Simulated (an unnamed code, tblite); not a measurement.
# Cis-Ni(NH3)2(tfac)2 (C₁₀H₁₄F₆N₂NiO₄): spin states and exact exchange

Is the triplet the ground state of cis-Ni(NH3)2(tfac)2 (C₁₀H₁₄F₆N₂NiO₄)? Other spin states are computed and compared level by level.

The runs use the unnamed code, Gaussian basis; as each input shows.

Plan: singlet, relaxed (GFN1-xTB, GFN2-xTB, PBE0-D4/def2-TZVP, PBE-D4/def2-TZVP, r2SCAN-D4/def2-TZVP, revPBE-D4/def2-TZVP, HF/def2-TZVP, LDA/def2-TZVP, LC-ωPBE(0.10)/def2-SVP, LC-ωPBE(0.15)/def2-SVP, LC-ωPBE(0.20)/def2-SVP, LC-ωPBE(0.30)/def2-SVP, HF/STO-3G, MP2/def2-SVP, RPA/def2-SVP); the triplet's energies come from earlier runs.

1 further run of the same task is left out (it didn't finish).

## (1) The structure

The triplet was relaxed beforehand with PBE-D4/def2-SVP.

37 atoms, charge 0, spin multiplicity 3.

Atoms are counted from 1 here; the program's logs count them from 0.

Bond lengths: Ni1–N2 2.094 Å, Ni1–N6 2.100 Å, Ni1–O10 2.043 Å, Ni1–O19 2.024 Å, Ni1–O24 2.031 Å, Ni1–O33 2.036 Å, N2–H3 1.029 Å, N2–H4 1.029 Å, N2–H5 1.028 Å, N6–H7 1.028 Å, N6–H8 1.030 Å, N6–H9 1.029 Å, O10–C11 1.272 Å, C11–C12 1.514 Å, C11–C13 1.426 Å, C12–H20 1.106 Å, C12–H21 1.111 Å, C12–H22 1.106 Å and more. Angles: N2–Ni1–N6 99.0°, N2–Ni1–O10 87.5°, N2–Ni1–O19 91.9°, N2–Ni1–O24 85.8°, N2–Ni1–O33 173.8°, N6–Ni1–O10 172.5°, N6–Ni1–O19 84.6°, N6–Ni1–O24 94.3°, N6–Ni1–O33 86.8°, O10–Ni1–O19 91.6°, O10–Ni1–O24 89.8°, O10–Ni1–O33 86.8°, O19–Ni1–O24 177.3°, O19–Ni1–O33 90.7°, O24–Ni1–O33 91.7°, Ni1–N2–H3 109.1°, Ni1–N2–H4 104.3°, Ni1–N2–H5 119.7° and more.

Formally the metal is d8. No spin-orbit coupling is included.

## (2) Relaxing the singlet

The input, in.yaml:

```yaml
crystal:
  periodic: [false, false, false]
  atoms:
    - {symbol: Ni, position_ang: [0.869368, 0.022313, 0.879271]}
    - {symbol: N, position_ang: [0.704874, -0.225216, 2.951796]}
    - {symbol: H, position_ang: [0.998510, -1.179246, 3.202152]}
    - {symbol: H, position_ang: [-0.305929, -0.166032, 3.135333]}
    - {symbol: H, position_ang: [1.169997, 0.440044, 3.582409]}
    - {symbol: N, position_ang: [2.930483, 0.405934, 0.755702]}
    - {symbol: H, position_ang: [3.618421, -0.077908, 1.346630]}
    - {symbol: H, position_ang: [3.030703, 1.420560, 0.902979]}
    - {symbol: H, position_ang: [3.184783, 0.224341, -0.224653]}
    - {symbol: O, position_ang: [-1.158914, -0.200022, 0.781379]}
    - {symbol: C, position_ang: [-1.912298, 0.711043, 0.312068]}
    - {symbol: C, position_ang: [-3.260449, 0.265156, -0.212354]}
    - {symbol: C, position_ang: [-1.569876, 2.091798, 0.210498]}
    - {symbol: C, position_ang: [-0.332134, 2.630749, 0.586493]}
    - {symbol: C, position_ang: [-0.129355, 4.154118, 0.472373]}
    - {symbol: F, position_ang: [0.128338, 4.682762, 1.693600]}
    - {symbol: F, position_ang: [-1.200209, 4.807181, -0.033986]}
    - {symbol: F, position_ang: [0.930828, 4.430258, -0.319659]}
    - {symbol: O, position_ang: [0.697977, 2.032900, 1.037214]}
    - {symbol: H, position_ang: [-3.605781, -0.628042, 0.341660]}
    - {symbol: H, position_ang: [-3.127535, -0.028074, -1.275822]}
    - {symbol: H, position_ang: [-4.024342, 1.064628, -0.172270]}
    - {symbol: H, position_ang: [-2.323143, 2.780638, -0.190130]}
    - {symbol: O, position_ang: [1.085753, -1.995748, 0.805943]}
    - {symbol: C, position_ang: [0.697809, -2.697878, -0.180967]}
    - {symbol: C, position_ang: [0.554841, -4.186191, 0.070046]}
    - {symbol: C, position_ang: [0.362482, -2.193044, -1.469935]}
    - {symbol: C, position_ang: [0.438477, -0.839239, -1.835162]}
    - {symbol: C, position_ang: [-0.071940, -0.437196, -3.234010]}
    - {symbol: F, position_ang: [-1.242196, 0.243899, -3.109023]}
    - {symbol: F, position_ang: [-0.306996, -1.493112, -4.049016]}
    - {symbol: F, position_ang: [0.804720, 0.374005, -3.857485]}
    - {symbol: O, position_ang: [0.838269, 0.154212, -1.151797]}
    - {symbol: H, position_ang: [-0.408474, -4.371053, 0.592113]}
    - {symbol: H, position_ang: [1.362068, -4.531561, 0.744717]}
    - {symbol: H, position_ang: [0.560323, -4.782236, -0.861623]}
    - {symbol: H, position_ang: [0.010527, -2.904790, -2.226485]}
basis:
  gaussian: {orbitals: def2-SVP, fitting: {mean_field: def2-universal-jkfit}}
hamiltonian: {xc: pbe, dispersion: d4}
scf: {lower_state_search: "off"}
output: {orbitals: {seedname: orbitals}}
relax: {f_tol: 0.03, max_steps: 70}
```

Run with:

```bash
$ dft run in.yaml --threads 2 --pin off --events-out ev --progress --plain --max-ram 22528MiB --backend cuda --devices 0, --max-vram 18GiB
```

The log of the run:

```text
Functional definition: PBE
  name "PBE"
  cite "Perdew, Burke & Ernzerhof, Phys. Rev. Lett. 77, 3865 (1996) doi:10.1103/PhysRevLett.77.3865"
  parent pbe
  parameter kappa = 0.804
  parameter beta = 0.06672455060314922
  exchange = pbe_x(kappa = kappa, mu = beta*pi^2/3)
  correlation = pbe_c(beta = beta)
these checks for a lower state are left out or cut short: stability, starts, cluster_reference, orbital_swaps, neighbouring_geometries, increment
2190 factors; integrals over basis functions are off by at most 2.4e-1 eV
mean field evaluation 1: about -78998.6678 eV, gradient 1.3e2 eV
mean field evaluation 2: about -78916.5016 eV, gradient 2.3e2 eV
mean field evaluation 4: about -79007.6758 eV, gradient 1.2e2 eV
mean field evaluation 8: about -79032.7129 eV, gradient 1.9e1 eV
mean field evaluation 16: about -79033.1462 eV, gradient 9.3e0 eV
mean field -79033.32823367 eV, -2904.4212418734 hartree, gradient 2.1e-6 eV, S^2 0.000000; 0 other end points of the search recorded, 0 dependent functions left out
the calculation of the forces begins
reference -79033.32829928 eV, -2904.4212442847 hartree; 101, 101 occupied and 308, 308 virtual orbitals, 2190 factors
relax step   1: F+E_penalty+E_count = -79034.64348855 eV  Δ(F+E_penalty+E_count) = +0.000e0 eV  max|allowed force component| = 1.691e0 eV/Å  Δτ_max = 0.0000 Å  (74 SCF iters, accepted)
these checks for a lower state are left out or cut short: stability, starts, cluster_reference, orbital_swaps, neighbouring_geometries, increment
2190 factors; integrals over basis functions are off by at most 2.5e-1 eV
mean field evaluation 32: about -79033.7366 eV, gradient 9.3e-4 eV
mean field -79033.73659394 eV, -2904.4362488364 hartree, gradient 2.2e-6 eV, S^2 0.000000; 0 other end points of the search recorded, 0 dependent functions left out
the calculation of the forces begins
reference -79033.73665913 eV, -2904.4362512322 hartree; 101, 101 occupied and 308, 308 virtual orbitals, 2190 factors
relax step   2: F+E_penalty+E_count = -79035.05896614 eV  Δ(F+E_penalty+E_count) = -4.155e-1 eV  max|allowed force component| = 1.190e0 eV/Å  Δτ_max = 0.1572 Å  (38 SCF iters, accepted)
these checks for a lower state are left out or cut short: stability, starts, cluster_reference, orbital_swaps, neighbouring_geometries, increment
2190 factors; integrals over basis functions are off by at most 2.5e-1 eV
mean field -79033.90598029 eV, -2904.4424736703 hartree, gradient 2.2e-6 eV, S^2 0.000000; 0 other end points of the search recorded, 0 dependent functions left out
the calculation of the forces begins
reference -79033.90604515 eV, -2904.4424760538 hartree; 101, 101 occupied and 308, 308 virtual orbitals, 2190 factors
relax step   3: F+E_penalty+E_count = -79035.24681339 eV  Δ(F+E_penalty+E_count) = -1.878e-1 eV  max|allowed force component| = 5.279e-1 eV/Å  Δτ_max = 0.1948 Å  (40 SCF iters, accepted)
[... from here on, the SCF cycles and remarks between the steps are left out ...]
relax step   4: F+E_penalty+E_count = -79035.29362762 eV  Δ(F+E_penalty+E_count) = -4.681e-2 eV  max|allowed force component| = 5.255e-1 eV/Å  Δτ_max = 0.1469 Å  (34 SCF iters, accepted)
relax step   5: F+E_penalty+E_count = -79035.34256184 eV  Δ(F+E_penalty+E_count) = -4.893e-2 eV  max|allowed force component| = 3.296e-1 eV/Å  Δτ_max = 0.1180 Å  (34 SCF iters, accepted)
relax step   6: F+E_penalty+E_count = -79035.39546190 eV  Δ(F+E_penalty+E_count) = -5.290e-2 eV  max|allowed force component| = 5.056e-1 eV/Å  Δτ_max = 0.1926 Å  (34 SCF iters, accepted)
relax step   7: F+E_penalty+E_count = -79035.43018242 eV  Δ(F+E_penalty+E_count) = -3.472e-2 eV  max|allowed force component| = 8.763e-1 eV/Å  Δτ_max = 0.1950 Å  (34 SCF iters, accepted)
relax step   8: F+E_penalty+E_count = -79035.46901996 eV  Δ(F+E_penalty+E_count) = -3.884e-2 eV  max|allowed force component| = 7.609e-1 eV/Å  Δτ_max = 0.1047 Å  (27 SCF iters, accepted)
relax step   9: F+E_penalty+E_count = -79035.49528795 eV  Δ(F+E_penalty+E_count) = -2.627e-2 eV  max|allowed force component| = 3.435e-1 eV/Å  Δτ_max = 0.2000 Å  (34 SCF iters, accepted)
relax step  10: F+E_penalty+E_count = -79035.53405843 eV  Δ(F+E_penalty+E_count) = -3.877e-2 eV  max|allowed force component| = 2.151e-1 eV/Å  Δτ_max = 0.1261 Å  (26 SCF iters, accepted)
relax step  11: F+E_penalty+E_count = -79035.54227735 eV  Δ(F+E_penalty+E_count) = -8.219e-3 eV  max|allowed force component| = 1.317e-1 eV/Å  Δτ_max = 0.0739 Å  (26 SCF iters, accepted)
relax step  12: F+E_penalty+E_count = -79035.54625768 eV  Δ(F+E_penalty+E_count) = -3.980e-3 eV  max|allowed force component| = 6.067e-2 eV/Å  Δτ_max = 0.0586 Å  (26 SCF iters, accepted)
relax step  13: F+E_penalty+E_count = -79035.54873258 eV  Δ(F+E_penalty+E_count) = -2.475e-3 eV  max|allowed force component| = 4.526e-2 eV/Å  Δτ_max = 0.0648 Å  (25 SCF iters, accepted)
relax step  14: F+E_penalty+E_count = -79035.55018900 eV  Δ(F+E_penalty+E_count) = -1.456e-3 eV  max|allowed force component| = 4.909e-2 eV/Å  Δτ_max = 0.0736 Å  (25 SCF iters, accepted)
relax step  15: F+E_penalty+E_count = -79035.55114463 eV  Δ(F+E_penalty+E_count) = -9.556e-4 eV  max|allowed force component| = 8.726e-2 eV/Å  Δτ_max = 0.0626 Å  (24 SCF iters, accepted)
relax step  16: F+E_penalty+E_count = -79035.55187751 eV  Δ(F+E_penalty+E_count) = -7.329e-4 eV  max|allowed force component| = 7.800e-2 eV/Å  Δτ_max = 0.0395 Å  (25 SCF iters, accepted)
relax step  17: F+E_penalty+E_count = -79035.55254128 eV  Δ(F+E_penalty+E_count) = -6.638e-4 eV  max|allowed force component| = 2.873e-2 eV/Å  Δτ_max = 0.0394 Å  (25 SCF iters, accepted)
relax step  18: F+E_penalty+E_count = -79035.55269709 eV  Δ(F+E_penalty+E_count) = -1.558e-4 eV  max|allowed force component| = 4.749e-2 eV/Å  Δτ_max = 0.0383 Å  (25 SCF iters, accepted)
these checks for a lower state are left out or cut short: stability, starts, cluster_reference, orbital_swaps, neighbouring_geometries, increment
2190 factors; integrals over basis functions are off by at most 2.4e-1 eV
mean field evaluation 160: about -79034.2437 eV, gradient 1.0e-6 eV
mean field -79034.24366010 eV, -2904.4548831741 hartree, gradient 1.0e-6 eV, S^2 0.000000; 0 other end points of the search recorded, 0 dependent functions left out
the calculation of the forces begins
reference -79034.24372566 eV, -2904.4548855836 hartree; 101, 101 occupied and 308, 308 virtual orbitals, 2190 factors
relax step  19: F+E_penalty+E_count = -79035.55290238 eV  Δ(F+E_penalty+E_count) = -2.053e-4 eV  max|allowed force component| = 2.152e-2 eV/Å  Δτ_max = 0.0187 Å  (26 SCF iters, accepted)
Total energy: -79035.55296795 eV, -2904.5029993503 hartree
Atom 0 at     0.894440     0.215364     0.742211 Å, force    -0.001542     0.002814     0.000160 eV/Å
Atom 1 at     0.553112    -0.403398     3.201143 Å, force     0.011640    -0.001173    -0.021524 eV/Å
Atom 2 at     0.720898    -1.373691     2.897707 Å, force     0.001384    -0.003718    -0.001679 eV/Å
Atom 3 at    -0.466119    -0.330247     3.316652 Å, force    -0.015784     0.002522     0.007792 eV/Å
Atom 4 at     0.951731    -0.313302     4.145685 Å, force     0.004314     0.002009     0.017749 eV/Å
Atom 5 at     2.801716     0.445298     0.675511 Å, force    -0.001799    -0.006540    -0.000199 eV/Å
Atom 6 at     3.334786    -0.247421     1.215123 Å, force    -0.000345     0.003346     0.004682 eV/Å
Atom 7 at     3.099210     1.399583     0.918816 Å, force     0.002795     0.000594     0.002043 eV/Å
Atom 8 at     2.942077     0.278944    -0.337003 Å, force    -0.002578     0.001135    -0.006772 eV/Å
Atom 9 at    -0.908240    -0.141585     0.504884 Å, force     0.004240     0.002125     0.000641 eV/Å
Atom 10 at    -1.793625     0.735765     0.204552 Å, force    -0.003207     0.004433    -0.002326 eV/Å
Atom 11 at    -3.128403     0.182518    -0.223030 Å, force    -0.000485     0.001134    -0.001276 eV/Å
Atom 12 at    -1.570671     2.135286     0.224140 Å, force    -0.002342    -0.002380     0.000349 eV/Å
Atom 13 at    -0.321958     2.684543     0.530347 Å, force     0.003509    -0.007000     0.000972 eV/Å
Atom 14 at    -0.150852     4.207530     0.591702 Å, force    -0.002794     0.003514     0.006869 eV/Å
Atom 15 at     0.167144     4.592688     1.849519 Å, force    -0.002357    -0.002535    -0.006306 eV/Å
Atom 16 at    -1.273156     4.868404     0.231347 Å, force     0.003450    -0.002387     0.001559 eV/Å
Atom 17 at     0.846680     4.608370    -0.223075 Å, force     0.001470     0.002274    -0.002097 eV/Å
Atom 18 at     0.766082     2.059919     0.792391 Å, force    -0.002186     0.002339    -0.000390 eV/Å
Atom 19 at    -3.375780    -0.718362     0.370637 Å, force    -0.000599     0.002163    -0.000116 eV/Å
Atom 20 at    -3.041618    -0.133416    -1.284412 Å, force     0.000152    -0.000824     0.002955 eV/Å
Atom 21 at    -3.940158     0.928745    -0.142660 Å, force     0.001900    -0.002338    -0.001415 eV/Å
Atom 22 at    -2.398507     2.811640    -0.017368 Å, force     0.001074    -0.001406     0.000357 eV/Å
Atom 23 at     1.220389    -1.673199     0.707449 Å, force    -0.003299    -0.002261    -0.005299 eV/Å
Atom 24 at     0.773215    -2.478302    -0.204011 Å, force     0.008671     0.001083     0.005671 eV/Å
Atom 25 at     0.500798    -3.879224     0.298841 Å, force    -0.007264    -0.004940    -0.000455 eV/Å
Atom 26 at     0.490888    -2.158028    -1.541038 Å, force    -0.002770     0.007884    -0.002838 eV/Å
Atom 27 at     0.726174    -0.882733    -2.131300 Å, force    -0.004616    -0.002537     0.010026 eV/Å
Atom 28 at    -0.075671    -0.555594    -3.413952 Å, force     0.000151    -0.000051    -0.000192 eV/Å
Atom 29 at    -1.219233     0.110242    -3.069169 Å, force     0.001033    -0.000753     0.000210 eV/Å
Atom 30 at    -0.453001    -1.656034    -4.110782 Å, force    -0.000172    -0.000628    -0.001781 eV/Å
Atom 31 at     0.614886     0.242269    -4.245254 Å, force     0.000473     0.000075    -0.001574 eV/Å
Atom 32 at     1.433811     0.048203    -1.685230 Å, force     0.003153     0.002290    -0.004843 eV/Å
Atom 33 at    -0.350308    -3.855253     1.012314 Å, force     0.000806    -0.000742    -0.001085 eV/Å
Atom 34 at     1.381179    -4.250037     0.862258 Å, force     0.000617     0.000260     0.000537 eV/Å
Atom 35 at     0.265483    -4.586980    -0.517467 Å, force     0.001269     0.003245     0.001611 eV/Å
Atom 36 at    -0.017420    -2.918557    -2.147480 Å, force     0.002040    -0.003027    -0.002019 eV/Å
Dipole moment:     0.177128    -0.589634     1.033155 e Å
Checks for a lower state left out: stability, starts, cluster_reference, orbital_swaps, neighbouring_geometries, increment
```

Run time: 76 s. Hardware: 1 × H100 (card shared with other runs) with 2 threads of AMD EPYC 7R13, shared host.

The steps of the relaxation:

| step | energy from step 1 (eV) | largest force component (eV/Å) |
| --- | --- | --- |
| 1 | 0.0000 | 1.6906 |
| 2 | -0.4155 | 1.1898 |
| 3 | -0.6033 | 0.5279 |
| 4 | -0.6501 | 0.5255 |
| 5 | -0.6991 | 0.3296 |
| 6 | -0.7520 | 0.5056 |
| 7 | -0.7867 | 0.8763 |
| 8 | -0.8255 | 0.7609 |
| 9 | -0.8518 | 0.3435 |
| 10 | -0.8906 | 0.2151 |
| 11 | -0.8988 | 0.1317 |
| 12 | -0.9028 | 0.0607 |
| 13 | -0.9052 | 0.0453 |
| 14 | -0.9067 | 0.0491 |
| 15 | -0.9077 | 0.0873 |
| 16 | -0.9084 | 0.0780 |
| 17 | -0.9091 | 0.0287 |
| 18 | -0.9092 | 0.0475 |
| 19 | -0.9094 | 0.0215 |

The force was under the threshold of 0.03 eV/Å already at step 17, but the program went on to step 19.

Distances of close pairs at the start and the end, largest changes first:

| bond | before (Å) | after (Å) | change (Å) |
| --- | --- | --- | --- |
| Ni1–N2 | 2.094 | 2.558 | +0.465 |
| Ni1–O33 | 2.036 | 2.492 | +0.457 |
| Ni1–O10 | 2.043 | 1.853 | -0.190 |
| Ni1–N6 | 2.100 | 1.922 | -0.178 |
| Ni1–O19 | 2.024 | 1.850 | -0.174 |
| Ni1–O24 | 2.031 | 1.917 | -0.114 |
| O24–C25 | 1.272 | 1.296 | +0.024 |
| C25–C27 | 1.424 | 1.404 | -0.021 |

Contacts that opened: Ni1–N2 2.09 to 2.56 Å, Ni1–O33 2.04 to 2.49 Å.

## (3) Singlet, GFN1-xTB

Tight binding, by tblite at 300 K electronic temperature and without a spin-polarisation term:

```python
tblite.interface.Calculator('GFN1-xTB', numbers, positions, charge=0, uhf=0).singlepoint()
```

Energy -2422.1193 eV, HOMO -10.74 eV, LUMO -9.09 eV.

## (4) Singlet, GFN2-xTB

Tight binding, by tblite at 300 K electronic temperature and without a spin-polarisation term:

```python
tblite.interface.Calculator('GFN2-xTB', numbers, positions, charge=0, uhf=0).singlepoint()
```

Energy -2283.6161 eV, HOMO -9.96 eV, LUMO -8.22 eV.

## (5) Singlet, PBE0-D4/def2-TZVP

start.molden holds the orbitals of an earlier run on this state, given as this run's starting guess.

The input, in.yaml:

```yaml
crystal:
  periodic: [false, false, false]
  atoms:
    - {symbol: Ni, position_ang: [0.894440, 0.215364, 0.742211]}
    - {symbol: N, position_ang: [0.553112, -0.403398, 3.201143]}
    - {symbol: H, position_ang: [0.720898, -1.373691, 2.897707]}
    - {symbol: H, position_ang: [-0.466119, -0.330247, 3.316652]}
    - {symbol: H, position_ang: [0.951731, -0.313302, 4.145685]}
    - {symbol: N, position_ang: [2.801716, 0.445298, 0.675511]}
    - {symbol: H, position_ang: [3.334786, -0.247421, 1.215123]}
    - {symbol: H, position_ang: [3.099210, 1.399583, 0.918816]}
    - {symbol: H, position_ang: [2.942077, 0.278944, -0.337003]}
    - {symbol: O, position_ang: [-0.908240, -0.141585, 0.504884]}
    - {symbol: C, position_ang: [-1.793625, 0.735765, 0.204552]}
    - {symbol: C, position_ang: [-3.128403, 0.182518, -0.223030]}
    - {symbol: C, position_ang: [-1.570671, 2.135286, 0.224140]}
    - {symbol: C, position_ang: [-0.321958, 2.684543, 0.530347]}
    - {symbol: C, position_ang: [-0.150852, 4.207530, 0.591702]}
    - {symbol: F, position_ang: [0.167144, 4.592688, 1.849519]}
    - {symbol: F, position_ang: [-1.273156, 4.868404, 0.231347]}
    - {symbol: F, position_ang: [0.846680, 4.608370, -0.223075]}
    - {symbol: O, position_ang: [0.766082, 2.059919, 0.792391]}
    - {symbol: H, position_ang: [-3.375780, -0.718362, 0.370637]}
    - {symbol: H, position_ang: [-3.041618, -0.133416, -1.284412]}
    - {symbol: H, position_ang: [-3.940158, 0.928745, -0.142660]}
    - {symbol: H, position_ang: [-2.398507, 2.811640, -0.017368]}
    - {symbol: O, position_ang: [1.220389, -1.673199, 0.707449]}
    - {symbol: C, position_ang: [0.773215, -2.478302, -0.204011]}
    - {symbol: C, position_ang: [0.500798, -3.879224, 0.298841]}
    - {symbol: C, position_ang: [0.490888, -2.158028, -1.541038]}
    - {symbol: C, position_ang: [0.726174, -0.882733, -2.131300]}
    - {symbol: C, position_ang: [-0.075671, -0.555594, -3.413952]}
    - {symbol: F, position_ang: [-1.219233, 0.110242, -3.069169]}
    - {symbol: F, position_ang: [-0.453001, -1.656034, -4.110782]}
    - {symbol: F, position_ang: [0.614886, 0.242269, -4.245254]}
    - {symbol: O, position_ang: [1.433811, 0.048203, -1.685230]}
    - {symbol: H, position_ang: [-0.350308, -3.855253, 1.012314]}
    - {symbol: H, position_ang: [1.381179, -4.250037, 0.862258]}
    - {symbol: H, position_ang: [0.265483, -4.586980, -0.517467]}
    - {symbol: H, position_ang: [-0.017420, -2.918557, -2.147480]}
basis:
  gaussian: {orbitals: def2-TZVP, fitting: {mean_field: def2-universal-jkfit}, initial_orbitals: start.molden}
hamiltonian: {xc: pbe0, dispersion: d4}
scf: {omitted_lower_state_checks: [starts]}
output: {orbitals: {seedname: orbitals}}
```

Launched as before.

The log of the run, shortened:

```text
Functional definition: PBE0
  name "PBE0"
  cite "Adamo & Barone, J. Chem. Phys. 110, 6158 (1999) doi:10.1063/1.478522"
  cite "Perdew, Burke & Ernzerhof, Phys. Rev. Lett. 77, 3865 (1996) doi:10.1103/PhysRevLett.77.3865"
  parent pbe
[...]
2190 factors; integrals over basis functions are off by at most 1.6e0 eV
[...]
mean field -79083.79105296 eV, -2906.2757162773 hartree, gradient 2.7e-5 eV, S^2 0.000000; 0 other end points of the search recorded, 0 dependent functions left out
reference -79083.79110298 eV, -2906.2757181156 hartree; 101, 101 occupied and 710, 710 virtual orbitals, 2190 factors
Total energy: -79084.93639977 eV, -2906.3178069963 hartree
Checks for a lower state left out: starts
```

Run time: 6 s. Hardware: 1 × H100 (card shared with other runs) with 2 threads of AMD EPYC 7R13, shared host.

From the report: HOMO -6.03 eV, LUMO -1.94 eV.

## (6) Singlet, PBE-D4/def2-TZVP

in.yaml, as its differences from that of step 5:

```diff
@@ -42,3 +42,3 @@
   gaussian: {orbitals: def2-TZVP, fitting: {mean_field: def2-universal-jkfit}, initial_orbitals: start.molden}
-hamiltonian: {xc: pbe0, dispersion: d4}
+hamiltonian: {xc: pbe, dispersion: d4}
 scf: {omitted_lower_state_checks: [starts]}
```

The command is unchanged.

The log of the run:

```text
Functional definition: PBE
  name "PBE"
  cite "Perdew, Burke & Ernzerhof, Phys. Rev. Lett. 77, 3865 (1996) doi:10.1103/PhysRevLett.77.3865"
  parent pbe
  parameter kappa = 0.804
  parameter beta = 0.06672455060314922
  exchange = pbe_x(kappa = kappa, mu = beta*pi^2/3)
  correlation = pbe_c(beta = beta)
these checks for a lower state are left out or cut short: starts
2190 factors; integrals over basis functions are off by at most 1.6e0 eV
mean field evaluation 1: about -79083.3113 eV, gradient 2.3e1 eV
mean field evaluation 2: about -79084.2068 eV, gradient 1.2e0 eV
mean field evaluation 4: about -79084.2237 eV, gradient 2.1e-1 eV
mean field evaluation 8: about -79084.2237 eV, gradient 2.2e-5 eV
mean field -79084.22374030 eV, -2906.2916172440 hartree, gradient 2.2e-5 eV, S^2 0.000000; 0 other end points of the search recorded, 0 dependent functions left out
reference -79084.22380789 eV, -2906.2916197278 hartree; 101, 101 occupied and 710, 710 virtual orbitals, 2190 factors
Total energy: -79085.53305019 eV, -2906.3397334948 hartree
Checks for a lower state left out: starts
```

It took 5.5 s on 1 × H100 (card shared with other runs) with 2 threads of AMD EPYC 7R13, shared host.

Report: HOMO -4.01 eV, LUMO -3.29 eV.

[end of part 1 of 2]
